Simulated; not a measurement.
# Sm3O: from a guess to a relaxed structure, part 2 of 3

The task: take a trial cell of Sm3O to zero force and stress.

DFT PBE, scalar-relativistic, plane waves, PAW; 4f electrons in the core of a trivalent norm-conserving potential. Earlier steps stand in the parts before.

### 3 Rough relaxation on the coarse mesh

input.yaml

```yaml
crystal:
  lattice:
    - [-2.50434977, 2.50434977, 4.88015737]
    - [2.50434977, -2.50434977, 4.88015737]
    - [2.50434977, 2.50434977, -4.88015737]
  atoms:
    - { symbol: Sm, position: [0.75, 0.25, 0.5] }
    - { symbol: Sm, position: [0.25, 0.75, 0.5] }
    - { symbol: Sm, position: [0.5, 0.5, 0.0] }
    - { symbol: O, position: [0.0, 0.0, 0.0] }
basis:
  ecutwfc: 690
kpoints:
  mp_grid: { grid: [6, 6, 6] }
hamiltonian:
  xc: pbe
  pseudopotentials:
    kind: paw
    paw: { Sm: "pseudopotentials/pbe/nc/lanthanide_3plus/Sm.nc.paw" }
scf:
  occupations: { method: gaussian, width: 0.1 }
  lower_state_search: "off"
output:
  forces: true
  stress: true
  eigenvalues: true
relax:
  adjacent_minimum: "off"
  f_tol: 0.04
  max_steps: 70
  cell: { stress_tol: 0.4 }
```

Started as:

```
> dft run input.yaml --threads 1 --pin off --max-ram 2560MiB --backend cpu --events-out ev --progress --plain --runs-dir out
```

The program printed:

```text
Warning: RAYON_NUM_THREADS=1 ignored (pool sized by the plan → 1); use --threads N
Sm: read from a norm-conserving record beside PAW files; such a site has no one-centre terms, and under a hybrid no exact exchange with its core (scaled_semilocal), whatever hamiltonian.pseudopotentials.frozen_core_exchange says
Engine: dft, x86_64-unknown-linux-gnu
Pseudopotentials: kind: paw
Pseudopotential: Sm, nc, valence charge 11, recommended cutoff 680.284656 eV (normal), <dir>
Pseudopotential: O, paw, valence charge 6, recommended cutoff 420 eV (normal), O.paw
Functional definition: PBE
  parameter kappa = 0.804
  parameter beta = 0.06672455060314922
  exchange = pbe_x(kappa = kappa, mu = beta*pi^2/3)
  correlation = pbe_c(beta = beta)
Crystal: 4 atoms, lattice volume = 122.429 Å³
Basis set: ecut = 690 eV, 4973 PW (Γ), exchange–correlation on 108×108×108 points (8 copies of the dense FFT grid, shifted against one another)
Bands: 24, of which v1, the nominal top of the filled ones, is band 20 counted from 1 (19 counted from 0)
Symmetry: 16 space group operations
Space group: I4/mmm (ITA 139), of the structure as read, at distance tolerance 5.0e-5 Å
k-points: 30 of 216
Non-local potential: Sm, projectors of the file, l = 0: 2, l = 1: 2, l = 2: 2, l = 3: 1
Non-local potential: O, projectors of the file, l = 0: 2, l = 1: 2, l = 2: 1
PAW form: soft (Blöchl's): semilocal exchange-correlation on the pseudo side does not see the compensation charge
PAW one-centre angular grid: O, 110 points (default); XC on 64 Gauss nodes
Initial density: superposition of atomic densities (chi_scale 0.1, normalization cell, long waves kept (reshape's long-wave potential 0.02 eV rms))
Initial wavefunctions: pseudopotential atomic-orbital guess
Functional: x = pbe(κ = 0.804, μ = 0.2195149727645171), c = pbe(β = 0.06672455060314922)
SCF iter   1: F=—  HF=-3853.725584 eV  |F-HF|=—  |Δ(HF+E_count)|=         —  Δρ=2.69e-1  dr2=1.67e2  ethr=3.10e-3  ⟨swp⟩=6.0  Hψ=3113  notcnv=0
preconditioner: auto → Kerker (q_TF=auto, 2.255 Å⁻¹)  [metal: Δε(μ)=0.009 eV  Ē_g=3.371 eV  σ=0.100 eV  W_gap=0.05  n_scr=22 (ndim 8)  ℏωp=13.0 eV  f_vac=0.000  D(μ)=5.47/eV (n_scr^D=44)]
SCF iter   2: F=—  HF=-3846.689831 eV  |F-HF|=—  |Δ(HF+E_count)|=    7.04e0  Δρ=2.15e-1  dr2=4.97e1  ethr=3.10e-3  ⟨swp⟩=6.4  Hψ=3778  notcnv=0  defer=1
SCF iter   3: F=—  HF=-3835.734091 eV  |F-HF|=—  |Δ(HF+E_count)|=    1.10e1  Δρ=7.05e-2  dr2=7.32e0  ethr=3.10e-3  ⟨swp⟩=5.3  Hψ=1854  notcnv=0  defer=1
SCF iter   4: F=—  HF=-3835.041256 eV  |F-HF|=—  |Δ(HF+E_count)|=   6.93e-1  Δρ=4.85e-2  dr2=4.38e0  ethr=3.10e-3  ⟨swp⟩=5.1  Hψ=1733  notcnv=0  defer=1
SCF iter   5: F=—  HF=-3834.682235 eV  |F-HF|=—  |Δ(HF+E_count)|=   3.59e-1  Δρ=4.95e-3  dr2=6.63e-2  ethr=3.10e-3  ⟨swp⟩=2.7  Hψ=1326  notcnv=0  defer=1
SCF iter   6: F=—  HF=-3834.684153 eV  |F-HF|=—  |Δ(HF+E_count)|=   1.92e-3  Δρ=8.67e-3  dr2=1.13e-1  ethr=1.70e-4  ⟨swp⟩=2.7  Hψ=1054  notcnv=0
SCF iter   7: F=—  HF=-3834.674181 eV  |F-HF|=—  |Δ(HF+E_count)|=   9.97e-3  Δρ=4.88e-3  dr2=3.35e-2  ethr=1.70e-4  ⟨swp⟩=1.9  Hψ=779  notcnv=0
SCF iter   8: F=—  HF=-3834.670884 eV  |F-HF|=—  |Δ(HF+E_count)|=   3.30e-3  Δρ=7.78e-4  dr2=2.13e-3  ethr=8.60e-5  ⟨swp⟩=2.0  Hψ=952  notcnv=0
SCF iter   9: F=—  HF=-3834.670884 eV  |F-HF|=—  |Δ(HF+E_count)|=   6.25e-7  Δρ=3.15e-4  dr2=3.95e-4  ethr=5.47e-6  ⟨swp⟩=2.5  Hψ=1182  notcnv=0
SCF iter  10: F=—  HF=-3834.670856 eV  |F-HF|=—  |Δ(HF+E_count)|=   2.84e-5  Δρ=3.86e-4  dr2=4.05e-4  ethr=1.01e-6  ⟨swp⟩=2.2  Hψ=1016  notcnv=0
SCF iter  11: F=—  HF=-3834.670812 eV  |F-HF|=—  |Δ(HF+E_count)|=   4.39e-5  Δρ=7.43e-5  dr2=7.64e-6  ethr=1.01e-6  ⟨swp⟩=2.0  Hψ=918  notcnv=0
SCF iter  12: F=—  HF=-3834.670734 eV  |F-HF|=—  |Δ(HF+E_count)|=   7.77e-5  Δρ=3.21e-5  dr2=1.31e-6  ethr=1.96e-8  ⟨swp⟩=2.5  Hψ=1198  notcnv=0  defer=1
SCF iter  13: F=—  HF=-3834.670734 eV  |F-HF|=—  |Δ(HF+E_count)|=   5.92e-8  Δρ=7.36e-6  dr2=1.08e-7  ethr=3.36e-9  ⟨swp⟩=2.2  Hψ=1133  notcnv=0  defer=1
SCF iter  14: F=-3834.670734 eV  HF=-3834.670734 eV  |F-HF|=2.25e-9  |Δ(HF+E_count)|=   2.11e-8  Δρ=1.38e-6  dr2=3.55e-9  ethr=2.56e-10  ⟨swp⟩=9.5  Hψ=4267  notcnv=0
SCF 1 converged in 14 iterations: F = -3834.670734 eV  dr2 = 3.55e-9
relax step   1: F+E_penalty+E_count = -3834.67073434 eV  Δ(F+E_penalty+E_count) = +0.000e0 eV  max|allowed force component| = 2.157e-31 eV/Å  Δτ_max = 0.0000 Å  P = -5.620 GPa  Ω = 122.429 Å³  (14 SCF iters, dr2 threshold 1.00e-7 eV, accepted)
Crystal: 4 atoms, lattice volume = 109.731 Å³
Basis set: ecut = 690 eV, 4501 PW (Γ), exchange–correlation on 108×108×108 points (8 copies of the dense FFT grid, shifted against one another)
Initial density: handed on by an earlier stage of this run
Initial wavefunctions: those handed on with the density
SCF iter   1: F=—  HF=-3835.410295 eV  |F-HF|=—  |Δ(HF+E_count)|=         —  Δρ=3.45e-2  dr2=2.40e0  ethr=3.10e-3  ⟨swp⟩=8.3  Hψ=3917  notcnv=0
preconditioner: auto → Kerker (q_TF=auto, 2.296 Å⁻¹)  [metal: Δε(μ)=0.015 eV  Ē_g=2.434 eV  σ=0.100 eV  W_gap=0.08  n_scr=22 (ndim 8)  ℏωp=12.8 eV  f_vac=0.000  D(μ)=6.47/eV (n_scr^D=68)]
SCF iter   2: F=—  HF=-3835.197697 eV  |F-HF|=—  |Δ(HF+E_count)|=   2.13e-1  Δρ=9.95e-3  dr2=3.17e-1  ethr=3.10e-3  ⟨swp⟩=1.9  Hψ=1013  notcnv=0  defer=1
SCF iter   3: F=—  HF=-3835.156196 eV  |F-HF|=—  |Δ(HF+E_count)|=   4.15e-2  Δρ=2.79e-3  dr2=2.33e-2  ethr=8.14e-4  ⟨swp⟩=2.1  Hψ=1026  notcnv=0  defer=1
SCF iter   4: F=—  HF=-3835.150072 eV  |F-HF|=—  |Δ(HF+E_count)|=   6.12e-3  Δρ=7.24e-4  dr2=4.22e-4  ethr=5.98e-5  ⟨swp⟩=2.1  Hψ=1264  notcnv=0  defer=1
SCF iter   5: F=—  HF=-3835.150341 eV  |F-HF|=—  |Δ(HF+E_count)|=   2.69e-4  Δρ=2.70e-4  dr2=7.74e-5  ethr=1.08e-6  ⟨swp⟩=2.6  Hψ=1311  notcnv=0  defer=1
SCF iter   6: F=—  HF=-3835.150274 eV  |F-HF|=—  |Δ(HF+E_count)|=   6.73e-5  Δρ=3.42e-5  dr2=2.12e-6  ethr=1.98e-7  ⟨swp⟩=2.6  Hψ=1100  notcnv=0  defer=1
SCF iter   7: F=-3835.150274 eV  HF=-3835.150274 eV  |F-HF|=8.97e-9  |Δ(HF+E_count)|=   4.27e-7  Δρ=1.11e-5  dr2=1.67e-7  ethr=1.03e-9  ⟨swp⟩=9.5  Hψ=4413  notcnv=0
SCF 2 converged in 7 iterations: F = -3835.150274 eV  dr2 = 1.67e-7
relax step   2: F+E_penalty+E_count = -3835.15027410 eV  Δ(F+E_penalty+E_count) = -4.795e-1 eV  max|allowed force component| = 6.505e-18 eV/Å  Δτ_max = 0.0000 Å  P = -3.579 GPa  Ω = 109.731 Å³  energy of the carried Pulay correction = +1.877e-4 eV  (7 SCF iters, dr2 threshold 4.00e-7 eV, accepted)
Crystal: 4 atoms, lattice volume = 100.294 Å³
Basis set: ecut = 690 eV, 4157 PW (Γ), exchange–correlation on 108×108×108 points (8 copies of the dense FFT grid, shifted against one another)
SCF iter   1: F=—  HF=-3835.623915 eV  |F-HF|=—  |Δ(HF+E_count)|=         —  Δρ=2.58e-2  dr2=1.33e0  ethr=3.10e-3  ⟨swp⟩=8.5  Hψ=4070  notcnv=0
preconditioner: auto → Kerker (q_TF=auto, 2.331 Å⁻¹)  [metal: Δε(μ)=0.020 eV  Ē_g=2.748 eV  σ=0.100 eV  W_gap=0.11  n_scr=14 (ndim 8)  ℏωp=13.4 eV  f_vac=0.000  D(μ)=5.96/eV (n_scr^D=68)]
SCF iter   2: F=—  HF=-3835.488902 eV  |F-HF|=—  |Δ(HF+E_count)|=   1.35e-1  Δρ=8.06e-3  dr2=2.21e-1  ethr=3.10e-3  ⟨swp⟩=1.8  Hψ=989  notcnv=0  defer=1
SCF iter   3: F=—  HF=-3835.452116 eV  |F-HF|=—  |Δ(HF+E_count)|=   3.68e-2  Δρ=2.36e-3  dr2=1.95e-2  ethr=5.66e-4  ⟨swp⟩=2.2  Hψ=1084  notcnv=0  defer=1
SCF iter   4: F=—  HF=-3835.447442 eV  |F-HF|=—  |Δ(HF+E_count)|=   4.67e-3  Δρ=6.40e-4  dr2=4.63e-4  ethr=5.01e-5  ⟨swp⟩=2.3  Hψ=1224  notcnv=0  defer=1
SCF iter   5: F=—  HF=-3835.447549 eV  |F-HF|=—  |Δ(HF+E_count)|=   1.07e-4  Δρ=1.51e-4  dr2=2.80e-5  ethr=1.19e-6  ⟨swp⟩=2.4  Hψ=1352  notcnv=0  defer=1
SCF iter   6: F=—  HF=-3835.447485 eV  |F-HF|=—  |Δ(HF+E_count)|=   6.39e-5  Δρ=3.30e-5  dr2=1.29e-6  ethr=7.18e-8  ⟨swp⟩=2.5  Hψ=1195  notcnv=0  defer=1
SCF iter   7: F=-3835.447485 eV  HF=-3835.447485 eV  |F-HF|=2.69e-9  |Δ(HF+E_count)|=   5.03e-8  Δρ=7.47e-6  dr2=6.30e-8  ethr=1.03e-9  ⟨swp⟩=8.5  Hψ=4007  notcnv=0
SCF 3 converged in 7 iterations: F = -3835.447485 eV  dr2 = 6.30e-8
relax step   3: F+E_penalty+E_count = -3835.44748473 eV  Δ(F+E_penalty+E_count) = -2.972e-1 eV  max|allowed force component| = 1.388e-17 eV/Å  Δτ_max = 0.0000 Å  P = -0.908 GPa  Ω = 100.294 Å³  energy of the carried Pulay correction = +3.408e-4 eV  (7 SCF iters, dr2 threshold 4.00e-7 eV, accepted)
[... from here on, the SCF cycles and remarks between the steps are left out ...]
relax step   4: F+E_penalty+E_count = -3835.56487602 eV  Δ(F+E_penalty+E_count) = -1.174e-1 eV  max|allowed force component| = 3.253e-18 eV/Å  Δτ_max = 0.0000 Å  P = +1.548 GPa  Ω = 95.258 Å³  energy of the carried Pulay correction = +4.275e-4 eV  (7 SCF iters, dr2 threshold 4.00e-7 eV, accepted)
relax step   5: F+E_penalty+E_count = -3835.61280353 eV  Δ(F+E_penalty+E_count) = -4.793e-2 eV  max|allowed force component| = 8.674e-19 eV/Å  Δτ_max = 0.0000 Å  P = +0.997 GPa  Ω = 97.004 Å³  energy of the carried Pulay correction = +3.962e-4 eV  (6 SCF iters, dr2 threshold 4.00e-7 eV, accepted)
relax step   6: F+E_penalty+E_count = -3835.65388196 eV  Δ(F+E_penalty+E_count) = -4.108e-2 eV  max|allowed force component| = 1.301e-18 eV/Å  Δτ_max = 0.0000 Å  P = +0.735 GPa  Ω = 98.813 Å³  energy of the carried Pulay correction = +3.643e-4 eV  (7 SCF iters, dr2 threshold 4.00e-7 eV, accepted)
relax step   7: F+E_penalty+E_count = -3835.70222963 eV  Δ(F+E_penalty+E_count) = -4.835e-2 eV  max|allowed force component| = 2.602e-18 eV/Å  Δτ_max = 0.0000 Å  P = +0.391 GPa  Ω = 100.371 Å³  energy of the carried Pulay correction = +3.371e-4 eV  (6 SCF iters, dr2 threshold 4.00e-7 eV, accepted)
relax step   8: F+E_penalty+E_count = -3835.75043109 eV  Δ(F+E_penalty+E_count) = -4.820e-2 eV  max|allowed force component| = 6.072e-18 eV/Å  Δτ_max = 0.0000 Å  P = +0.150 GPa  Ω = 100.771 Å³  energy of the carried Pulay correction = +3.296e-4 eV  (6 SCF iters, dr2 threshold 4.00e-7 eV, accepted)
relax step   9: F+E_penalty+E_count = -3835.75207769 eV  Δ(F+E_penalty+E_count) = -1.647e-3 eV  max|allowed force component| = 5.204e-18 eV/Å  Δτ_max = 0.0000 Å  P = +0.101 GPa  Ω = 100.366 Å³  energy of the carried Pulay correction = +3.358e-4 eV  (6 SCF iters, dr2 threshold 4.00e-7 eV, accepted)
relax step  10: F+E_penalty+E_count = -3835.76102387 eV  Δ(F+E_penalty+E_count) = -8.946e-3 eV  max|allowed force component| = 7.806e-18 eV/Å  Δτ_max = 0.0000 Å  P = -0.054 GPa  Ω = 100.953 Å³  energy of the carried Pulay correction = +3.263e-4 eV  (6 SCF iters, dr2 threshold 4.00e-7 eV, accepted)
relax step  11: F+E_penalty+E_count = -3835.83506545 eV  Δ(F+E_penalty+E_count) = -7.404e-2 eV  max|allowed force component| = 7.806e-18 eV/Å  Δτ_max = 0.0000 Å  P = +0.769 GPa  Ω = 100.953 Å³  stress off target by 2.41e0 GPa  SCF on the basis re-selected at this cell (its energy is not comparable with the rows above)  (6 SCF iters)
relax step  12: F+E_penalty+E_count = -3835.87067250 eV  Δ(F+E_penalty+E_count) = -3.561e-2 eV  max|allowed force component| = 6.072e-18 eV/Å  Δτ_max = 0.0000 Å  P = +0.373 GPa  Ω = 102.674 Å³  energy of the carried Pulay correction = -2.956e-5 eV  (6 SCF iters, dr2 threshold 4.00e-7 eV, accepted)
relax step  13: F+E_penalty+E_count = -3835.88166413 eV  Δ(F+E_penalty+E_count) = -1.099e-2 eV  max|allowed force component| = 1.301e-17 eV/Å  Δτ_max = 0.0000 Å  P = +0.036 GPa  Ω = 104.261 Å³  energy of the carried Pulay correction = -5.679e-5 eV  (6 SCF iters, dr2 threshold 4.00e-7 eV, accepted)
Basis set: ecut = 690 eV, 4285 PW (Γ), exchange–correlation on 128×128×128 points (8 copies of the dense FFT grid, shifted against one another)
iter 1 solved again at ethr=4.98e-8 eV; its pass at ethr=3.10e-3 eV (dr2=1.94e-5 eV) is discarded
SCF iter   1: F=—  HF=-3835.882219 eV  |F-HF|=—  |Δ(HF+E_count)|=         —  Δρ=8.34e-5  dr2=3.93e-7  ethr=4.98e-8  ⟨swp⟩=5.2  Hψ=6458  notcnv=0
preconditioner: auto → Kerker (q_TF=auto, 2.316 Å⁻¹)  [metal: Δε(μ)=0.039 eV  Ē_g=3.106 eV  σ=0.100 eV  W_gap=0.22  n_scr=24 (ndim 8)  ℏωp=13.1 eV  f_vac=0.000  D(μ)=5.07/eV (n_scr^D=50)]
SCF iter   2: F=—  HF=-3835.882153 eV  |F-HF|=—  |Δ(HF+E_count)|=   6.63e-5  Δρ=4.31e-5  dr2=1.25e-7  ethr=1.01e-9  ⟨swp⟩=2.6  Hψ=1321  notcnv=0
SCF iter   3: F=—  HF=-3835.882165 eV  |F-HF|=—  |Δ(HF+E_count)|=   1.20e-5  Δρ=2.36e-6  dr2=5.27e-9  ethr=3.22e-10  ⟨swp⟩=2.5  Hψ=1351  notcnv=0
iter 4 did not close the SCF: its close was put off for the readings that it lacked (scf_convergence_deferred on its scf_iter line)
SCF iter   4: F=-3835.882165 eV  HF=-3835.882165 eV  |F-HF|=9.87e-11  |Δ(HF+E_count)|=   2.43e-8  Δρ=5.95e-7  dr2=3.55e-10  ethr=1.35e-11  ⟨swp⟩=2.5  Hψ=1210  notcnv=0
iter 5 did not close the SCF: its close was put off for the readings that it lacked (scf_convergence_deferred on its scf_iter line)
SCF iter   5: F=-3835.882165 eV  HF=-3835.882165 eV  |F-HF|=5.91e-12  |Δ(HF+E_count)|=  7.32e-11  Δρ=1.83e-7  dr2=4.63e-11  ethr=1.00e-12  ⟨swp⟩=2.3  Hψ=1229  notcnv=0
SCF iter   6: F=-3835.882165 eV  HF=-3835.882165 eV  |F-HF|=8.19e-12  |Δ(HF+E_count)|=  2.32e-11  Δρ=6.37e-8  dr2=1.04e-11  ethr=1.00e-12  ⟨swp⟩=3.5  Hψ=2570  notcnv=0
SCF 14 converged in 6 iterations: F = -3835.882165 eV  dr2 = 1.04e-11
relax step  14: F+E_penalty+E_count = -3835.88216461 eV  Δ(F+E_penalty+E_count) = -5.005e-4 eV  max|allowed force component| = 2.602e-18 eV/Å  Δτ_max = 0.0000 Å  P = +0.052 GPa  Ω = 104.261 Å³  stress off target by 3.07e-1 GPa  SCF on the basis re-selected at this cell (its energy is not comparable with the rows above)  (6 SCF iters)
basis re-selected at this cell: Δ(F+E_penalty+E_count) = -5.005e-4 eV, ΔP = +0.016 GPa vs the last step (what re-selecting the basis moved, of the pressure what is left beyond the Pulay correction that the steps carried, after the strain that the cell walked since its last selection, with what the two solves' SCF thresholds leave and, on support functions, any second-order correction that the steps lacked; it is no measure of the basis error at this ecutwfc). The dense FFT grid was sized anew with the basis: this SCF ran on 64×64×64 points, the steps before it on 60×60×60, so part of this shift can come from that change (see relax.cell in the input reference). This SCF's stress stands 3.07e-1 GPa from its target on what of the cell is left free (relax.cell.stress_tol is 4.00e-1 GPa) and its largest allowed force component is 2.60e-18 eV/Å (relax.f_tol is 4.00e-2 eV/Å): within both
SCF converged after 6 iterations
Free energy (F): -3835.882165 eV
Harris-Foulkes:  -3835.882165 eV  (|F-HF|=8.19e-12)
Internal energy: -3835.856834 eV  (E = F + TS)
E sigma→0 (E₀):  -3835.869500 eV
Entropy (-TS):   -0.025330 eV (-6.333 meV/atom)
Fermi energy:    10.811361 eV
--- Per-component energies (eV) ---
  E_band       = -262.432812
  E_kinetic    = 957.589324
  E_local      = -1779.060717  (includes V_loc(G=0)·N_el)
  E_nonlocal   = 146.804318
  E_hartree    = 551.731607
  E_xc         = -890.501548
  E_vxc        = -657.194137  (∫ρ·V_xc dr)
  E_paw        = -156.673308  (= ΣΔE_a)
  E_vpaw       = -34.035055  (= ΣTr[D̂ρ^β])
  E_aug_tail   = 0.000260  (compensation charges beyond the density's cutoff)
  E_ewald      = -2665.746771
  E_smearing   = -0.025330  (= −TS)
  E_closure    = -0.000000  (closes the sum)
  Σ components = -3835.882165   (vs F -3835.882165, Δ=0.00e0)
--- Forces (eV/Å), atoms counted from 1 ---
  atom   1  Sm     0.00000000     0.00000000     0.00000000
  atom   2  Sm     0.00000000     0.00000000     0.00000000
  atom   3  Sm     0.00000000     0.00000000     0.00000000
  atom   4  O      0.00000000     0.00000000     0.00000000
  max |Σ_I F_I| component: 3.47e-18 eV/Å
--- Stress (GPa, compression-positive) ---
       -0.075125       0.000000       0.000000
        0.000000      -0.075125      -0.000000
        0.000000       0.000000       0.307394
  P = ⅓ Tr σ = 0.0524 GPa (0.524 kbar)
--- Band table (eV; the first three rows and the last of 30) ---
  k-point 0: bands = ["-31.3898", "-30.4808", "-29.5271", "-10.9353", "-10.9353", "-10.7255", "-10.6273", "-10.6273", "-9.8394", "-8.9562", "-8.1041", "-8.1041", "-6.5574", "7.2922", "7.5057", "7.9365", "7.9627", "7.9627", "9.3229", "9.5978", "10.7259", "11.3453", "11.3453", "12.3476"]
  k-point 1: bands = ["-31.3854", "-30.3651", "-29.6497", "-11.0971", "-10.7036", "-10.6805", "-10.6699", "-10.2462", "-9.7463", "-9.1160", "-9.0739", "-8.0161", "-6.4523", "7.0536", "7.6332", "7.7525", "8.4002", "8.5717", "9.8711", "10.4845", "11.3153", "11.6441", "11.8065", "12.2909"]
  k-point 2: bands = ["-31.3767", "-30.1233", "-29.8842", "-11.3889", "-10.7903", "-10.7782", "-10.7548", "-10.6148", "-9.5352", "-9.2967", "-8.6731", "-7.8331", "-6.4346", "6.9955", "7.6051", "7.7100", "9.0611", "9.9510", "10.4317", "10.6267", "10.9648", "11.4204", "12.0102", "12.9323"]
  k-point 29: bands = ["-31.3894", "-30.4813", "-29.5271", "-10.9432", "-10.9432", "-10.6420", "-10.6185", "-10.6185", "-9.9411", "-8.9557", "-8.1043", "-8.1043", "-6.5485", "7.1015", "7.3344", "7.9916", "7.9916", "8.8156", "9.3293", "10.0864", "10.4647", "10.6523", "10.6523", "11.1583"]
--- Relaxed structure (12 steps of the walk, 12 accepted, 2 SCFs on fresh bases) ---
  F+E_penalty+E_count = -3835.88216461 eV   max|allowed force component| = 2.602e-18 eV/Å   (the final SCF, on the basis selected at the relaxed cell)
  cell:  # Å, volume = 104.2613 Å³
    - [-1.9947325925050798, 1.9947325925050798, 6.550790642308871]
    - [1.9947325925050798, -1.9947325925050798, 6.550790642308871]
    - [1.9947325925050798, 1.9947325925050798, -6.550790642308871]
  atoms:
    - { symbol: Sm, position: [0.7500000000000001, 0.25, 0.5000000000000001] }
    - { symbol: Sm, position: [0.25, 0.7500000000000001, 0.5000000000000001] }
    - { symbol: Sm, position: [0.5, 0.5, 2.0828708476355405e-35] }
    - { symbol: O, position: [-6.66742063012536e-35, 9.023518840217976e-35, 2.6742047157972746e-34] }
```

Wall time 2.8 min (1 thread of Intel Xeon at 2.70GHz, shared host); peak memory 0.61 GiB.

Relaxation path:

```csv
step,E - E(step 1) (eV/cell),largest force component (eV/Å),pressure (GPa),volume (Å³)
1,0.0000,0.0000,-5.62,122.43
2,-0.4795,0.0000,-3.58,109.73
3,-0.7768,0.0000,-0.91,100.29
4,-0.8941,0.0000,1.55,95.26
5,-0.9421,0.0000,1.00,97.00
6,-0.9831,0.0000,0.73,98.81
7,-1.0315,0.0000,0.39,100.37
8,-1.0797,0.0000,0.15,100.77
9,-1.0813,0.0000,0.10,100.37
10,-1.0903,0.0000,-0.05,100.95
11,-1.1643,0.0000,0.77,100.95
12,-1.1999,0.0000,0.37,102.67
13,-1.2109,0.0000,0.04,104.26
14,-1.2114,0.0000,0.05,104.26
```

Step 1 is the start. Steps 11, 14 each repeat the geometry before them on a plane-wave basis chosen anew, so the energy can jump there without any move.

Lengths and angles in the start's conventional setting:

|  | before | after | change |
| --- | --- | --- | --- |
| a (Å) | 5.009 | 3.989 | -20.3 % |
| b (Å) | 5.009 | 3.989 | -20.3 % |
| c (Å) | 9.760 | 13.102 | +34.2 % |
| volume (Å³/atom) | 30.61 | 26.07 | -14.8 % |
| shortest distance (Å) | 3.497 | 2.821 | -19.3 % |
| space group (0.01 Å) | I4/mmm | I4/mmm | same |

Forces and stress were held to the start's 16 operations: a distortion of lower symmetry was not tested.

(Part 2 of 3 ends here.)
